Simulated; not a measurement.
# C2H3FIN: a spread of methods and bases

Aim: run C2H3FIN under a spread of inputs, and see what each costs and gives.

Program: an electronic-structure code, Gaussian basis. Level of theory: the settings change from run to run. These are calculated values, not measurements.

## (1) The geometry

The geometry comes from an earlier relaxation with PBE0-D4 in a triple-zeta def2 set; it is a stationary point, not always the lowest conformer. I takes a core potential in def2 sets; no spin-orbit term is included.

8 atoms, charge 0, spin multiplicity 1.

Atoms are counted from 1 here; the program's logs count them from 0.

Bond lengths: C1–N2 1.445 Å, C1–H6 1.092 Å, C1–H7 1.092 Å, C1–H8 1.093 Å, N2–C3 1.233 Å, C3–F4 1.340 Å, C3–I5 2.084 Å. Angles: N2–C1–H6 108.3°, N2–C1–H7 108.3°, N2–C1–H8 114.2°, H6–C1–H7 107.1°, H6–C1–H8 109.4°, H7–C1–H8 109.4°, C1–N2–C3 121.7°, N2–C3–F4 125.7°, N2–C3–I5 123.6°, F4–C3–I5 110.7°.

## (2) BHLYP/def2-SVPD

This run has atoms shaken by 0.15 Å, D4 dispersion, the search for lower states set to light.

in.yaml

```yaml
crystal:
  periodic: [false, false, false]
  atoms:
    - {symbol: C, position_ang: [-0.433633, -0.259804, 1.046527]}
    - {symbol: N, position_ang: [0.509956, 0.470223, 0.287475]}
    - {symbol: C, position_ang: [0.578291, 0.744809, -0.989726]}
    - {symbol: F, position_ang: [-0.061945, -0.300431, -1.839062]}
    - {symbol: I, position_ang: [1.639467, 1.813734, -1.893273]}
    - {symbol: H, position_ang: [-1.482888, 0.119545, 1.376412]}
    - {symbol: H, position_ang: [-0.079540, -1.064514, 1.694088]}
    - {symbol: H, position_ang: [-0.669679, -1.310566, 0.114560]}
basis:
  gaussian: {orbitals: def2-SVPD}
hamiltonian: {xc: {name: BHLYP}, dispersion: d4}
scf: {lower_state_search: light}
output: {forces: true}
```

Started as:

```
$ dft run in.yaml --threads 4 --pin off --events-out ev --progress --plain --max-ram 10444MiB
```

Standard output (excerpt; [...] marks lines left out):

```text
Functional definition: BHLYP
  name "BHLYP"
  cite "Becke, J. Chem. Phys. 98, 1372 (1993) doi:10.1063/1.464304"
  cite "Becke, Phys. Rev. A 38, 3098 (1988) doi:10.1103/PhysRevA.38.3098"
  cite "Lee, Yang & Parr, Phys. Rev. B 37, 785 (1988) doi:10.1103/PhysRevB.37.785"
[...]
1500 factors; integrals over basis functions are off by at most 1.0e-3 eV
[...]
mean field -14416.45804456 eV, -529.7950613113 hartree, gradient 1.7e-5 eV, S^2 0.000000; 0 other end points of the search recorded, 0 dependent functions left out
[...]
reference -14416.45823164 eV, -529.7950681865 hartree; 28, 28 occupied and 114, 114 virtual orbitals, 1500 factors
Total energy: -14416.68870164 eV, -529.8035378028 hartree
Atom 0 at    -0.433633    -0.259804     1.046527 Å, force    -2.282047    -5.589060    -4.517740 eV/Å
Atom 1 at     0.509956     0.470223     0.287475 Å, force     0.139506     3.882511    -2.875169 eV/Å
Atom 2 at     0.578291     0.744809    -0.989726 Å, force    -7.563898   -11.681196     9.715411 eV/Å
Atom 3 at    -0.061945    -0.300431    -1.839062 Å, force     0.587466     2.295574     0.796017 eV/Å
Atom 4 at     1.639467     1.813734    -1.893273 Å, force     6.509339     6.896765    -5.679461 eV/Å
Atom 5 at    -1.482888     0.119545     1.376412 Å, force     2.333983     0.024658    -0.848312 eV/Å
Atom 6 at    -0.079540    -1.064514     1.694088 Å, force     0.796992     1.329906     0.866381 eV/Å
Atom 7 at    -0.669679    -1.310566     0.114560 Å, force    -0.521342     2.840843     2.542874 eV/Å
Dipole moment:     0.132314     0.273646     0.014498 e Å
```

Wall time 2.5 s (4 threads of AMD EPYC 7B13, shared host); peak memory 0.4 GiB.

Largest force 16.972 eV/Å, dipole 1.46 D.

## (3) r2SCAN/x2c-TZVPPall

Options: coordinates scaled by 0.92, rVV10 dispersion.

in.yaml

```yaml
crystal:
  periodic: [false, false, false]
  atoms:
    - {symbol: C, position_ang: [-0.414514, -0.448325, 0.861948]}
    - {symbol: N, position_ang: [0.356991, 0.453304, 0.262413]}
    - {symbol: C, position_ang: [0.472562, 0.482140, -0.865630]}
    - {symbol: F, position_ang: [-0.073711, -0.281503, -1.665194]}
    - {symbol: I, position_ang: [1.568605, 1.756330, -1.787344]}
    - {symbol: H, position_ang: [-1.104111, 0.039047, 1.406144]}
    - {symbol: H, position_ang: [0.153285, -0.971529, 1.504713]}
    - {symbol: H, position_ang: [-0.874280, -1.081997, 0.231615]}
basis:
  gaussian: {orbitals: x2c-TZVPPall}
hamiltonian: {xc: {name: r2SCAN}, dispersion: rvv10}
```

The command is unchanged.

Standard output (excerpt; [...] marks lines left out):

```text
Functional definition: r2SCAN+rVV10
  name "r2SCAN+rVV10"
  cite "Furness, Kaplan, Ning, Perdew & Sun, J. Phys. Chem. Lett. 11, 8208 (2020) doi:10.1021/acs.jpclett.0c02405"
  cite "Furness, Kaplan, Ning, Perdew & Sun, J. Phys. Chem. Lett. 11, 9248 (2020) doi:10.1021/acs.jpclett.0c03077"
  cite "Vydrov & Van Voorhis, J. Chem. Phys. 133, 244103 (2010) doi:10.1063/1.3521275"
  cite "Sabatini, Gorni & de Gironcoli, Phys. Rev. B 87, 041108(R) (2013) doi:10.1103/PhysRevB.87.041108"
  cite "Ning et al., Phys. Rev. B 106, 075422 (2022) doi:10.1103/PhysRevB.106.075422"
  parent "r2scan"
[...]
1339 factors; their error is unknown
[...]
mean field -199957.73595275 eV, -7348.3112600423 hartree, gradient 6.5e-5 eV, S^2 0.000000; 0 other end points of the search recorded, 0 dependent functions left out
reference -199957.73596173 eV, -7348.3112603721 hartree; 42, 42 occupied and 184, 184 virtual orbitals, 1339 factors
Total energy: -199957.73596173 eV, -7348.3112603721 hartree
Relativity: scalar
```

Run time: 4.1 s. Hardware: 4 threads of AMD EPYC 7B13, shared host; peak memory 0.36 GiB.

## (4) BLYP/x2c-TZVPPall

This run has coordinates scaled by 1.12, a point charge of -1.00 e beside it, D4 dispersion.

in.yaml

```yaml
crystal:
  periodic: [false, false, false]
  atoms:
    - {symbol: C, position_ang: [-0.504626, -0.545787, 1.049328]}
    - {symbol: N, position_ang: [0.434598, 0.551848, 0.319459]}
    - {symbol: C, position_ang: [0.575292, 0.586953, -1.053811]}
    - {symbol: F, position_ang: [-0.089736, -0.342699, -2.027193]}
    - {symbol: I, position_ang: [1.909606, 2.138141, -2.175898]}
    - {symbol: H, position_ang: [-1.344135, 0.047535, 1.711828]}
    - {symbol: H, position_ang: [0.186607, -1.182730, 1.831824]}
    - {symbol: H, position_ang: [-1.064341, -1.317214, 0.281966]}
basis:
  gaussian: {orbitals: x2c-TZVPPall, point_charges: [{charge: -1.00, position_ang: [5.970, -0.249, 0.969]}]}
hamiltonian: {xc: {name: BLYP}, dispersion: d4}
```

The command is unchanged.

Standard output:

```text
Functional definition: BLYP
  name "BLYP"
  cite "Becke, Phys. Rev. A 38, 3098 (1988) doi:10.1103/PhysRevA.38.3098"
  cite "Lee, Yang & Parr, Phys. Rev. B 37, 785 (1988) doi:10.1103/PhysRevB.37.785"
  parameter beta = 0.0042
  parameter a = 0.04918
  parameter b = 0.132
  parameter c = 0.2533
  parameter d = 0.349
  exchange = b88_x(beta = beta)
  correlation = lyp_c(a = a, b = b, c = c, d = d)
1339 factors; their error is unknown
mean field evaluation 1: about -199956.7380 eV, gradient 7.2e1 eV
mean field evaluation 2: about -199857.9815 eV, gradient 1.7e2 eV
mean field evaluation 4: about -199967.5356 eV, gradient 2.7e1 eV
mean field evaluation 8: about -199969.3537 eV, gradient 9.7e-1 eV
mean field evaluation 16: about -199969.3277 eV, gradient 4.2e-3 eV
mean field -199969.32766485 eV, -7348.7372476048 hartree, gradient 6.5e-5 eV, S^2 0.000000; 0 other end points of the search recorded, 0 dependent functions left out
reference -199969.32801115 eV, -7348.7372603311 hartree; 42, 42 occupied and 184, 184 virtual orbitals, 1339 factors
Total energy: -199969.67624831 eV, -7348.7500578108 hartree
Relativity: scalar
```

It took 1.7 s on 4 threads of AMD EPYC 7B13, shared host; peak memory 0.29 GiB.

## (5) PBE0/def2-TZVP

Set apart from the defaults: coordinates scaled by 1.25, finite nuclei.

in.yaml

```yaml
crystal:
  periodic: [false, false, false]
  atoms:
    - {symbol: C, position_ang: [-0.563198, -0.609137, 1.171125]}
    - {symbol: N, position_ang: [0.485042, 0.615902, 0.356539]}
    - {symbol: C, position_ang: [0.642067, 0.655082, -1.176128]}
    - {symbol: F, position_ang: [-0.100151, -0.382477, -2.262492]}
    - {symbol: I, position_ang: [2.131257, 2.386318, -2.428457]}
    - {symbol: H, position_ang: [-1.500151, 0.053053, 1.910522]}
    - {symbol: H, position_ang: [0.208267, -1.320012, 2.044447]}
    - {symbol: H, position_ang: [-1.187881, -1.470105, 0.314694]}
basis:
  gaussian: {orbitals: def2-TZVP, nuclear_model: gaussian}
hamiltonian: {xc: {name: PBE0}}
output: {forces: true}
```

Launched as before.

Standard output (excerpt; [...] marks lines left out):

```text
Functional definition: PBE0
  name "PBE0"
  cite "Adamo & Barone, J. Chem. Phys. 110, 6158 (1999) doi:10.1063/1.478522"
  cite "Perdew, Burke & Ernzerhof, Phys. Rev. Lett. 77, 3865 (1996) doi:10.1103/PhysRevLett.77.3865"
  parent pbe
[...]
1221 factors; their error is unknown
[...]
mean field -14417.65061603 eV, -529.8388875045 hartree, gradient 3.5e-5 eV, S^2 0.000000; 0 other end points of the search recorded, 0 dependent functions left out
[...]
reference -14417.65064645 eV, -529.8388886224 hartree; 28, 28 occupied and 164, 164 virtual orbitals, 1221 factors
Total energy: -14417.65064645 eV, -529.8388886224 hartree
Atom 0 at    -0.563198    -0.609137     1.171125 Å, force    -0.802955    -0.983530     0.218250 eV/Å
Atom 1 at     0.485042     0.615902     0.356539 Å, force    -0.794124    -1.722693    -7.154876 eV/Å
Atom 2 at     0.642067     0.655082    -1.176128 Å, force    -2.021458    -1.997159     5.133073 eV/Å
Atom 3 at    -0.100151    -0.382477    -2.262492 Å, force     2.292042     3.195324     3.267146 eV/Å
Atom 4 at     2.131257     2.386318    -2.428457 Å, force    -1.899537    -2.208815     1.593102 eV/Å
Atom 5 at    -1.500151     0.053053     1.910522 Å, force     3.309874    -1.933922    -2.699830 eV/Å
Atom 6 at     0.208267    -1.320012     2.044447 Å, force    -2.323261     2.592286    -3.140683 eV/Å
Atom 7 at    -1.187881    -1.470105     0.314694 Å, force     2.239418     3.058509     2.783818 eV/Å
Dipole moment:     0.013363     0.042719     0.253870 e Å
```

Run time: 2.2 s. Hardware: 4 threads of AMD EPYC 7B13, shared host; peak memory 0.45 GiB.

Largest force 7.402 eV/Å, dipole 1.24 D.

## (6) wB97M-V/x2c-TZVPPall

in.yaml

```yaml
crystal:
  periodic: [false, false, false]
  atoms:
    - {symbol: C, position_ang: [-0.450559, -0.487309, 0.936900]}
    - {symbol: N, position_ang: [0.388034, 0.492722, 0.285232]}
    - {symbol: C, position_ang: [0.513654, 0.524065, -0.940902]}
    - {symbol: F, position_ang: [-0.080121, -0.305981, -1.809994]}
    - {symbol: I, position_ang: [1.705006, 1.909054, -1.942766]}
    - {symbol: H, position_ang: [-1.200121, 0.042442, 1.528418]}
    - {symbol: H, position_ang: [0.166614, -1.056009, 1.635558]}
    - {symbol: H, position_ang: [-0.950304, -1.176084, 0.251755]}
basis:
  gaussian: {orbitals: x2c-TZVPPall}
hamiltonian: {xc: {name: wB97M-V}}
```

Same command.

Standard output (excerpt; [...] marks lines left out):

```text
Functional definition: wB97M-V
  name "wB97M-V"
  cite "Mardirossian & Head-Gordon, J. Chem. Phys. 144, 214110 (2016) doi:10.1063/1.4952647"
  cite "Becke, J. Chem. Phys. 107, 8554 (1997) doi:10.1063/1.475007"
  cite "Vydrov & Van Voorhis, J. Chem. Phys. 133, 244103 (2010) doi:10.1063/1.3521275"
  # Of w^i u^j: cxij and so on, Table III.
[...]
  gx(w, u) = 1 - cx + cx01*u + cx10*w
  gss(w, u) = css00 + css04*u^4 + css10*w + css20*w^2 + css43*w^4*u^3
  gos(w, u) = cos00 + cos10*w + (cos20 + cos21*u)*w^2 + (cos60 + cos61*u)*w^6
[...]
      + integral(e_c_pw_mod_opposite_spin*gos(b97_w_opposite, b97_u_opposite)) + vv10(b, c)
1404 factors; their error is unknown
272 factors; integrals over basis functions are off by at most 9.6e-6 eV
[...]
mean field -199951.24897988 eV, -7348.0728681862 hartree, gradient 2.2e-5 eV, S^2 0.000000; 0 other end points of the search recorded, 0 dependent functions left out
reference -199951.24901971 eV, -7348.0728696498 hartree; 42, 42 occupied and 184, 184 virtual orbitals, 1404 factors
Total energy: -199951.24901971 eV, -7348.0728696498 hartree
Relativity: scalar
```

It took 6.5 s on 4 threads of AMD EPYC 7B13, shared host; peak memory 0.72 GiB.

## (7) wB97M-V/def2-TZVP

Changes to in.yaml since step 6:

```diff
@@ -12,3 +12,4 @@
 basis:
-  gaussian: {orbitals: x2c-TZVPPall}
+  gaussian: {orbitals: def2-TZVP}
 hamiltonian: {xc: {name: wB97M-V}}
+output: {forces: true}
```

Launched as before.

Standard output:

```text
Functional definition: wB97M-V
  name "wB97M-V"
  cite "Mardirossian & Head-Gordon, J. Chem. Phys. 144, 214110 (2016) doi:10.1063/1.4952647"
  cite "Becke, J. Chem. Phys. 107, 8554 (1997) doi:10.1063/1.475007"
  cite "Vydrov & Van Voorhis, J. Chem. Phys. 133, 244103 (2010) doi:10.1063/1.3521275"
  # Of w^i u^j: cxij and so on, Table III.
  parameter omega = 0.3/bohr
  parameter cx = 0.15
  parameter cx01 = 1.007
  parameter cx10 = 0.259
  parameter css00 = 0.443
  parameter css04 = -1.437
  parameter css10 = -4.535
  parameter css20 = -3.390
  parameter css43 = 4.278
  parameter cos00 = 1.000
  parameter cos10 = 1.358
  parameter cos20 = 2.924
  parameter cos21 = -8.812
  parameter cos60 = -1.390
  parameter cos61 = 9.142
  parameter b = 6.0
  parameter c = 0.01
  gx(w, u) = 1 - cx + cx01*u + cx10*w
  gss(w, u) = css00 + css04*u^4 + css10*w + css20*w^2 + css43*w^4*u^3
  gos(w, u) = cos00 + cos10*w + (cos20 + cos21*u)*w^2 + (cos60 + cos61*u)*w^6
  exchange = spin_sum(e_x_unif_sr(omega)*gx(b97_w, b97_u_x)) + cx*exact_x_sr(omega) + exact_x_lr(omega)
  correlation = spin_sum(e_c_pw_mod_same_spin*gss(b97_w, b97_u_same))
      + integral(e_c_pw_mod_opposite_spin*gos(b97_w_opposite, b97_u_opposite)) + vv10(b, c)
1192 factors; their error is unknown
270 factors; integrals over basis functions are off by at most 4.2e-5 eV
mean field evaluation 1: about -14424.9378 eV, gradient 5.0e1 eV
mean field evaluation 2: about -14423.2777 eV, gradient 6.0e1 eV
mean field evaluation 4: about -14429.8894 eV, gradient 3.3e0 eV
mean field evaluation 8: about -14429.9161 eV, gradient 1.5e-1 eV
mean field evaluation 16: about -14430.0803 eV, gradient 8.0e-4 eV
mean field -14430.08031431 eV, -530.2956704912 hartree, gradient 9.0e-5 eV, S^2 0.000000; 0 other end points of the search recorded, 0 dependent functions left out
the calculation of the forces begins
reference -14430.08035834 eV, -530.2956721092 hartree; 28, 28 occupied and 164, 164 virtual orbitals, 1192 factors
Total energy: -14430.08035834 eV, -530.2956721092 hartree
Atom 0 at    -0.450559    -0.487309     0.936900 Å, force    -0.205057    -0.239164     0.165204 eV/Å
Atom 1 at     0.388034     0.492722     0.285232 Å, force     0.167271     0.197559    -0.102860 eV/Å
Atom 2 at     0.513654     0.524065    -0.940902 Å, force     0.147852     0.199844     0.140749 eV/Å
Atom 3 at    -0.080121    -0.305981    -1.809994 Å, force    -0.138230    -0.186188    -0.132766 eV/Å
Atom 4 at     1.705006     1.909054    -1.942766 Å, force    -0.005352    -0.006868     0.001552 eV/Å
Atom 5 at    -1.200121     0.042442     1.528418 Å, force     0.048248    -0.039946    -0.051788 eV/Å
Atom 6 at     0.166614    -1.056009     1.635558 Å, force    -0.043896     0.034778    -0.059188 eV/Å
Atom 7 at    -0.950304    -1.176084     0.251755 Å, force     0.029164     0.039986     0.039097 eV/Å
Dipole moment:    -0.118791    -0.137782     0.103735 e Å
```

Wall time 5.5 s (4 threads of AMD EPYC 7B13, shared host); peak memory 0.62 GiB.

Largest force 0.356 eV/Å, dipole 1.01 D.

## (8) rPW86-PBE/def2-TZVP

This run has finite nuclei, the search for lower states set to off.

Changes to in.yaml since step 7:

```diff
@@ -12,4 +12,5 @@
 basis:
-  gaussian: {orbitals: def2-TZVP}
-hamiltonian: {xc: {name: wB97M-V}}
+  gaussian: {orbitals: def2-TZVP, nuclear_model: gaussian}
+hamiltonian: {xc: {name: rPW86-PBE}}
+scf: {lower_state_search: off}
 output: {forces: true}
```

Same command.

Standard output (excerpt; [...] marks lines left out):

```text
Functional definition: rPW86-PBE
  name "rPW86-PBE"
  cite "Murray, Lee & Langreth, J. Chem. Theory Comput. 5, 2754 (2009) doi:10.1021/ct900365q"
  cite "Perdew, Burke & Ernzerhof, Phys. Rev. Lett. 77, 3865 (1996) doi:10.1103/PhysRevLett.77.3865"
  parent pbe
[...]
1170 factors; their error is unknown
[...]
mean field -14451.65870074 eV, -531.0886615662 hartree, gradient 5.3e-6 eV, S^2 0.000000; 0 other end points of the search recorded, 0 dependent functions left out
[...]
reference -14451.65880153 eV, -531.0886652702 hartree; 28, 28 occupied and 164, 164 virtual orbitals, 1170 factors
Total energy: -14451.65880153 eV, -531.0886652702 hartree
Atom 0 at    -0.450559    -0.487309     0.936900 Å, force    -0.171876    -0.190948     0.226000 eV/Å
Atom 1 at     0.388034     0.492722     0.285232 Å, force     0.131739     0.238135     0.728384 eV/Å
Atom 2 at     0.513654     0.524065    -0.940902 Å, force     0.330769     0.428406     0.144966 eV/Å
Atom 3 at    -0.080121    -0.305981    -1.809994 Å, force    -0.573644    -0.805541    -0.874808 eV/Å
Atom 4 at     1.705006     1.909054    -1.942766 Å, force     0.420801     0.488491    -0.357479 eV/Å
Atom 5 at    -1.200121     0.042442     1.528418 Å, force    -0.111465     0.044015     0.097232 eV/Å
Atom 6 at     0.166614    -1.056009     1.635558 Å, force     0.057292    -0.090969     0.110257 eV/Å
Atom 7 at    -0.950304    -1.176084     0.251755 Å, force    -0.083616    -0.111589    -0.074552 eV/Å
Dipole moment:    -0.125330    -0.145280     0.110375 e Å
Checks for a lower state left out: stability, starts, cluster_reference, orbital_swaps, neighbouring_geometries, increment
```

Wall time 2 s (4 threads of AMD EPYC 7B13, shared host).

Largest force 1.320 eV/Å, dipole 1.06 D.

## (9) RPA/def2-mTZVP

Options: correlated electrons set to all.

Changes to in.yaml since step 8:

```diff
@@ -12,5 +12,4 @@
 basis:
-  gaussian: {orbitals: def2-TZVP, nuclear_model: gaussian}
-hamiltonian: {xc: {name: rPW86-PBE}}
-scf: {lower_state_search: off}
-output: {forces: true}
+  gaussian: {orbitals: def2-mTZVP}
+hamiltonian: {xc: {name: PBE}}
+correlation: {method: rpa, electrons: all}
```

Same command.

Standard output:

```text
Functional definition: PBE
  name "PBE"
  cite "Perdew, Burke & Ernzerhof, Phys. Rev. Lett. 77, 3865 (1996) doi:10.1103/PhysRevLett.77.3865"
  parent pbe
  parameter kappa = 0.804
  parameter beta = 0.06672455060314922
  exchange = pbe_x(kappa = kappa, mu = beta*pi^2/3)
  correlation = pbe_c(beta = beta)
1096 factors; integrals over basis functions are off by at most 1.0e-3 eV
mean field evaluation 1: about -14409.1303 eV, gradient 7.6e1 eV
mean field evaluation 2: about -14409.1181 eV, gradient 7.6e1 eV
mean field evaluation 4: about -14418.0160 eV, gradient 4.5e1 eV
mean field evaluation 8: about -14422.4524 eV, gradient 8.0e-1 eV
mean field evaluation 16: about -14422.4528 eV, gradient 1.1e-3 eV
mean field -14422.45276353 eV, -530.0153631703 hartree, gradient 1.9e-6 eV, S^2 0.000000; 1 other end points of the search recorded, 0 dependent functions left out
reference -14365.55473897 eV, -527.9243993345 hartree; 28, 28 occupied and 93, 93 virtual orbitals, 1096 factors
Total energy: -14402.77260817 eV, -529.2921308002 hartree
```

Run time: 1.9 s. Hardware: 4 threads of AMD EPYC 7B13, shared host; peak memory 0.27 GiB.

## (10) B3LYP5/def2-SVPD

Set apart from the defaults: atoms shaken by 0.03 Å, the search for lower states set to light.

in.yaml

```yaml
crystal:
  periodic: [false, false, false]
  atoms:
    - {symbol: C, position_ang: [-0.373395, -0.463844, 0.912447]}
    - {symbol: N, position_ang: [0.435793, 0.484436, 0.286804]}
    - {symbol: C, position_ang: [0.527003, 0.523989, -0.895244]}
    - {symbol: F, position_ang: [-0.131377, -0.291578, -1.815887]}
    - {symbol: I, position_ang: [1.713669, 1.922019, -1.980579]}
    - {symbol: H, position_ang: [-1.239182, 0.068935, 1.484228]}
    - {symbol: H, position_ang: [0.154266, -1.054544, 1.649954]}
    - {symbol: H, position_ang: [-0.957922, -1.178253, 0.279459]}
basis:
  gaussian: {orbitals: def2-SVPD}
hamiltonian: {xc: {name: B3LYP5}}
scf: {lower_state_search: light}
```

Same command.

Standard output (excerpt; [...] marks lines left out):

```text
Functional definition: B3LYP5
  name "B3LYP5"
  cite "Stephens, Devlin, Chabalowski & Frisch, J. Phys. Chem. 98, 11623 (1994) doi:10.1021/j100096a001"
  cite "Becke, Phys. Rev. A 38, 3098 (1988) doi:10.1103/PhysRevA.38.3098"
  cite "Lee, Yang & Parr, Phys. Rev. B 37, 785 (1988) doi:10.1103/PhysRevB.37.785"
  cite "Vosko, Wilk & Nusair, Can. J. Phys. 58, 1200 (1980) doi:10.1139/p80-159"
[...]
1324 factors; their error is unknown
[...]
mean field -14421.98146422 eV, -529.9980432400 hartree, gradient 4.1e-5 eV, S^2 0.000000; 0 other end points of the search recorded, 0 dependent functions left out
reference -14421.98173644 eV, -529.9980532439 hartree; 28, 28 occupied and 114, 114 virtual orbitals, 1324 factors
Total energy: -14421.98173644 eV, -529.9980532439 hartree
```

It took 1.3 s on 4 threads of AMD EPYC 7B13, shared host; peak memory 0.29 GiB.

## (11) The runs in one table

```csv
level,charge,multiplicity,geometry,functions,energy (eV),time
BHLYP/def2-SVPD,0,1,shaken,142,-14416.689,2.5 s
r2SCAN/x2c-TZVPPall,0,1,scaled,226,-199957.736,4.1 s
BLYP/x2c-TZVPPall,0,1,"scaled, point charge",226,-199969.676,1.7 s
PBE0/def2-TZVP,0,1,scaled,192,-14417.651,2.2 s
wB97M-V/x2c-TZVPPall,0,1,relaxed,226,-199951.249,6.5 s
wB97M-V/def2-TZVP,0,1,relaxed,192,-14430.080,5.5 s
rPW86-PBE/def2-TZVP,0,1,relaxed,192,-14451.659,2 s
RPA/def2-mTZVP,0,1,relaxed,121,-14402.773,1.9 s
B3LYP5/def2-SVPD,0,1,shaken,142,-14421.982,1.3 s
```

## (12) Outcome

| quantity | value |
| --- | --- |
| runs | 9 |
| quickest | B3LYP5/def2-SVPD, 1.3 s |
| slowest | wB97M-V/x2c-TZVPPall, 6.5 s |
| spread of total energies, same state and geometry | 185548.5 eV |
| dipole, same state and geometry | 1.01 to 1.06 D |

Run time spans a factor of 5, from B3LYP5/def2-SVPD to wB97M-V/x2c-TZVPPall. The jobs differ in tasks and options as well as level. Total energies at one charge and spin differ by 185548 eV between levels, so only differences within one level mean anything. Some of these runs are scalar-relativistic and others not, which shifts the totals of all-electron atoms past neon by eV; core potentials, where a basis has them, take the core out of the total altogether. At the PBE0-D4/def2-TZVP geometry and in the same state, runs without warnings or point charges leave forces up to 1.32 eV/Å (rPW86-PBE/def2-TZVP), against 17.0 eV/Å where the atoms were moved.
